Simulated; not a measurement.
# BP: response to strain

Aim: deform BP (equal xx and yy strain of -3 %) and compute stress, forces and field gradients with LAPW, PAW and all-electron datasets made for the crystal.

Computed with an electronic-structure code (DFT PBE, scalar-relativistic, unless a step's input says otherwise).

**1. The starting structure**

The structure is cubic, space group F-43m (No. 216). Conventional cell: a = 4.538 Å, b = 4.538 Å, c = 4.538 Å, α = 90.00°, β = 90.00°, γ = 90.00°. B (site symmetry -43m) is surrounded by 4 P at 1.97 Å. P (site symmetry -43m) has 4 B at 1.97 Å as nearest neighbours.

As a file:

```
CELL_PARAMETERS angstrom
0.00000 2.26900 2.26900
2.26900 0.00000 2.26900
2.26900 2.26900 0.00000
ATOMIC_POSITIONS crystal
B 0.00000 0.00000 0.00000
P 0.75000 0.75000 0.75000
```

Atoms are numbered in the order of the input: B1, P2.

**2. The deformed structure**

Space group F-43m before, I-4m2 after.

**3. LAPW, all electrons**

input.yaml reads:

```yaml
crystal:
  lattice:
    - [0.0, 2.20093, 2.269]
    - [2.20093, 0.0, 2.269]
    - [2.20093, 2.20093, 0.0]
  atoms:
    - { symbol: B, position: [0.0, 0.0, 0.0] }
    - { symbol: P, position: [0.75, 0.75, 0.75] }
kpoints:
  mp_grid: { grid: [15, 15, 15] }
  band_path:
    path:
      - [0.0, 0.0, 0.0]
      - [0.5, 0.0, 0.5]
      - [0.75, 0.25, 0.5]
      - [0.5, 0.5, 0.5]
      - [0.0, 0.0, 0.0]
      - [0.5, 0.5, 0.0]
      - [0.6323875, 0.6323875, 0.264775]
      - [0.3676125, 0.3676125, 0.735225]
      - [0.0, 0.0, 0.0]
    npoints: 5
scf:
  occupations: { method: fermi_dirac, width: 0.05 }
hamiltonian:
  xc: pbe
  pseudopotentials: { kind: all_electron, lapw: { basis_error: 0.001 } }
output:
  forces: true
  stress: true
  eigenvalues: true
```

Started as:

```console
dft run input.yaml --threads 1 --pin off --max-ram 3072MiB --backend cpu --events-out ev --progress --plain --runs-dir out
```

The program printed, cut to the lines that bear on the results:

```text
LAPW: plane waves up to 8.802 Å⁻¹, error target 1.0e-3 eV per atom; small_component_spin mean_spin; B in spheres of 0.886 Å, 5 of its electrons in bands, Dirac shells []; P in spheres of 1.039 Å, 13 of its electrons in bands, Dirac shells []
[...]
Pseudopotentials: kind: all_electron
Pseudopotential: B, LAPW, valence charge 5, Koelling and Harmon's equation, gaussian nucleus
Pseudopotential: P, LAPW, valence charge 13, Koelling and Harmon's equation, gaussian nucleus
Functional definition: PBE
[...]
Crystal: 2 atoms, lattice volume = 21.982 Å³
Basis set: ecut = 295.18137063371336 eV, 267 PW (Γ), exchange–correlation at level 2
Bands: 13, of which v1, the nominal top of the filled ones, is band 9 counted from 1 (8 counted from 0)
Symmetry: 8 space group operations
Space group: I-4m2 (ITA 119), of the structure as read, at distance tolerance 2.8e-5 Å
k-points: 288 of 3375 (time reversal used)
[...]
SCF iter   1: F=—  HF=-9986.752174 eV  |F-HF|=—  |Δ(HF+E_count)|=         —  Δρ=9.54e-2  dr2=2.21e0  ethr=1.23e-2  ⟨swp⟩=2.0  Hψ=27743  notcnv=0
[...]
the basis was enlarged: its passes take 166.5 KiB over the memory plan, 1 of 1 planned eigensolver slots
[...]
SCF iter   6: F=-9985.953426 eV  HF=-9985.953426 eV  |F-HF|=6.77e-8  |Δ(HF+E_count)|=   3.36e-6  Δρ=1.62e-5  dr2=2.98e-8  ethr=1.40e-8  ⟨swp⟩=3.0  Hψ=10069  notcnv=0
[...]
NSCF: frozen V_eff on 41 k-points
SCF converged after 6 iterations
Free energy (F): -9985.953426 eV
[...]
E sigma→0 (E₀):  -9985.953426 eV
Entropy (-TS):   -0.000000 eV (-0.000 meV/atom)
Fermi energy:    11.661428 eV
[...]
--- Forces (eV/Å), atoms counted from 1 ---
  atom   1  B     -0.00000000     0.00000000     0.00000000
  atom   2  P      0.00000000    -0.00000000    -0.00000000
[...]
--- Stress (GPa, compression-positive) ---
       15.381979       0.000000       0.000000
        0.000000      15.381979       0.000000
        0.000000       0.000000       6.456904
  P = ⅓ Tr σ = 12.4070 GPa (124.070 kbar)
--- Band table (eV; the first three rows and the last of 288) ---
  k-point 0: bands = ["-161.5976", "-157.2471", "-107.7206", "-107.7206", "-107.7170", "-4.9024", "10.8963", "11.2153", "11.2153", "14.5644", "14.5644", "14.7289", "19.4149"]
[...]
```

Run time: 23 s. Hardware: 1 thread of Intel Xeon Platinum 8488C (Sapphire Rapids), shared host; peak memory 0.46 GiB.

Read from it: pressure 12.41 GPa; gap 0.93 eV, indirect from Γ to Γ–X.

**4. PAW on the default files**

input.yaml reads:

```yaml
crystal:
  lattice:
    - [0.0, 2.20093, 2.269]
    - [2.20093, 0.0, 2.269]
    - [2.20093, 2.20093, 0.0]
  atoms:
    - { symbol: B, position: [0.0, 0.0, 0.0] }
    - { symbol: P, position: [0.75, 0.75, 0.75] }
kpoints:
  mp_grid: { grid: [15, 15, 15] }
scf:
  occupations: { method: fermi_dirac, width: 0.05 }
hamiltonian:
  xc: pbe
  pseudopotentials: { kind: paw }
output:
  forces: true
  stress: true
  eigenvalues: true
  efg: { contact_densities: true }
```

Started as:

```console
dft run input.yaml --threads 1 --pin off --max-ram 3072MiB --backend cpu --events-out ev --progress --plain --runs-dir out
```

The program printed, cut to the lines that bear on the results:

```text
[...]
Pseudopotentials: kind: paw
Pseudopotential: B, paw, valence charge 3, recommended cutoff 420 eV (normal)
Pseudopotential: P, paw, valence charge 5, recommended cutoff 420 eV (normal)
Functional definition: PBE
[...]
Crystal: 2 atoms, lattice volume = 21.982 Å³
Basis set: ecut = 420 eV, 427 PW (Γ), exchange–correlation on 48×48×48 points (8 copies of the dense FFT grid, shifted against one another)
Bands: 8, of which v1, the nominal top of the filled ones, is band 4 counted from 1 (3 counted from 0)
Symmetry: 8 space group operations
Space group: I-4m2 (ITA 119), of the structure as read, at distance tolerance 2.8e-5 Å
k-points: 288 of 3375 (time reversal used)
[...]
SCF iter   1: F=—  HF=-912.377992 eV  |F-HF|=—  |Δ(HF+E_count)|=         —  Δρ=1.75e-3  dr2=4.98e-4  ethr=1.77e-3  ⟨swp⟩=6.1  Hψ=21507  notcnv=0
[...]
Entropy (-TS):   -0.000000 eV (-0.000 meV/atom)
Fermi energy:    10.667193 eV
[...]
--- Forces (eV/Å), atoms counted from 1 ---
  atom   1  B     -0.00000000    -0.00000000     0.00000000
  atom   2  P      0.00000000     0.00000000     0.00000000
[...]
--- Stress (GPa, compression-positive) ---
       15.432771       0.000000       0.000000
       -0.000000      15.432771       0.000000
        0.000000       0.000000       6.516422
  P = ⅓ Tr σ = 12.4607 GPa (124.607 kbar)
--- PAW observables at the nuclei: V_zz in 10²¹ V/m², potentials from the cell's mean, atoms counted from 1 ---
  atom   1  B  V_zz =    +0.045902   η = 0.0000   by run symmetry: allowed
            electrostatic potential = -327.343753 V   contact ρ = 486.138925 e/Å³
  atom   2  P  V_zz =    +0.146797   η = 0.0000   by run symmetry: allowed
            electrostatic potential = -1496.559088 V   contact ρ = 16015.333020 e/Å³
--- Band table (eV; the first three rows and the last of 288) ---
  k-point 0: bands = ["-5.8945", "9.9040", "10.2229", "10.2229", "13.5688", "13.5688", "13.7331", "18.4138"]
[...]
```

Run time: 8.5 s. Hardware: 1 thread of Intel Xeon Platinum 8488C (Sapphire Rapids), shared host; peak memory 0.43 GiB.

Result: pressure 12.46 GPa; gap on the k mesh 0.92 eV (an odd mesh misses the zone boundary); Vzz B1 0.05 (η = 0.00), P2 0.15 (η = 0.00) (10²¹ V/m²).

**5. Datasets made for this crystal**

Changes to input.yaml since step 4:

```diff
@@ -14,3 +14,3 @@
   xc: pbe
-  pseudopotentials: { kind: paw }
+  pseudopotentials: { kind: all_electron, datasets: crystal }
 output:
```

Started as:

```console
dft run input.yaml --threads 1 --pin off --max-ram 3072MiB --backend cpu --events-out ev --progress --plain --runs-dir out
```

The program printed, cut to the lines that bear on the results:

```text
[...]
Pseudopotentials: kind: all_electron
Pseudopotential: B, paw, valence charge 3, recommended cutoff 300 eV (normal), Koelling and Harmon's equation, gaussian nucleus
Pseudopotential: P, paw, valence charge 13, recommended cutoff 300 eV (normal), Koelling and Harmon's equation, gaussian nucleus
Functional definition: PBE
[...]
Crystal: 2 atoms, lattice volume = 21.982 Å³
Basis set: ecut = 300 eV, 267 PW (Γ), exchange–correlation on 40×40×40 points (8 copies of the dense FFT grid, shifted against one another)
Bands: 8, of which v1, the nominal top of the filled ones, is band 4 counted from 1 (3 counted from 0)
Symmetry: 8 space group operations
Space group: I-4m2 (ITA 119), of the structure as read, at distance tolerance 2.8e-5 Å
k-points: 288 of 3375 (time reversal used)
[...]
--- Forces (eV/Å), atoms counted from 1 ---
  atom   1  B     -0.00000000     0.00000000    -0.00000000
  atom   2  P      0.00000000    -0.00000000     0.00000000
[...]
--- Stress (GPa, compression-positive) ---
       15.373197       0.000000       0.000000
       -0.000000      15.373197       0.000000
        0.000000       0.000000       6.447427
  P = ⅓ Tr σ = 12.3979 GPa (123.979 kbar)
  It holds what live shells' own plane waves past their cutoff add
--- PAW observables at the nuclei: V_zz in 10²¹ V/m², potentials from the cell's mean, atoms counted from 1 ---
  atom   1  B  V_zz =    +0.042229   η = 0.0000   by run symmetry: allowed
            electrostatic potential = -327.344324 V   contact ρ = 486.158910 e/Å³
  atom   2  P  V_zz =    +0.138424   η = 0.0000   by run symmetry: allowed
            electrostatic potential = -1496.318782 V   contact ρ = 16028.271751 e/Å³
--- Band table (eV; the first three rows and the last of 288) ---
  k-point 0: bands = ["-4.9022", "10.8963", "11.2153", "11.2153", "14.5644", "14.5644"]
[...]
```

Wall time 14 s (1 thread of Intel Xeon Platinum 8488C (Sapphire Rapids), shared host); peak memory 0.57 GiB.

In short: pressure 12.40 GPa; gap on the k mesh 0.93 eV (an odd mesh misses the zone boundary); Vzz B1 0.04 (η = 0.00), P2 0.14 (η = 0.00) (10²¹ V/m²).

**6. Stress and forces compared**

Stress (GPa, compression positive):

| method | xx | yy | zz | yz | xz | xy |
| --- | --- | --- | --- | --- | --- | --- |
| LAPW | 15.38 | 15.38 | 6.46 | 0.00 | 0.00 | 0.00 |
| PAW | 15.43 | 15.43 | 6.52 | 0.00 | 0.00 | 0.00 |
| crystal datasets | 15.37 | 15.37 | 6.45 | 0.00 | 0.00 | 0.00 |

| method | pressure (GPa) | gap on the k mesh (eV) | Vzz B1 (10²¹ V/m²) | Vzz P2 (10²¹ V/m²) | SCF cycles, all passes |
| --- | --- | --- | --- | --- | --- |
| LAPW | 12.41 | 0.93 | – | – | 6 |
| PAW | 12.46 | 0.92 | 0.05 | 0.15 | 6 |
| crystal datasets | 12.40 | 0.93 | 0.04 | 0.14 | 7 |

**7. Outcome**

| quantity | value |
| --- | --- |
| pressure | LAPW 12.41, PAW 12.46, crystal datasets 12.40 GPa |
| largest shear or deviatoric stress (LAPW) | 5.95 GPa |

The largest part of the stress beyond the pressure is 5.95 GPa in size, in the zz component; the atoms are carried along and not relaxed. No run of the undeformed cell stands beside it, so the pressure holds what the given cell had before the change. PAW: stress within 0.06 GPa of LAPW. Crystal datasets: stress within 0.01 GPa of LAPW.
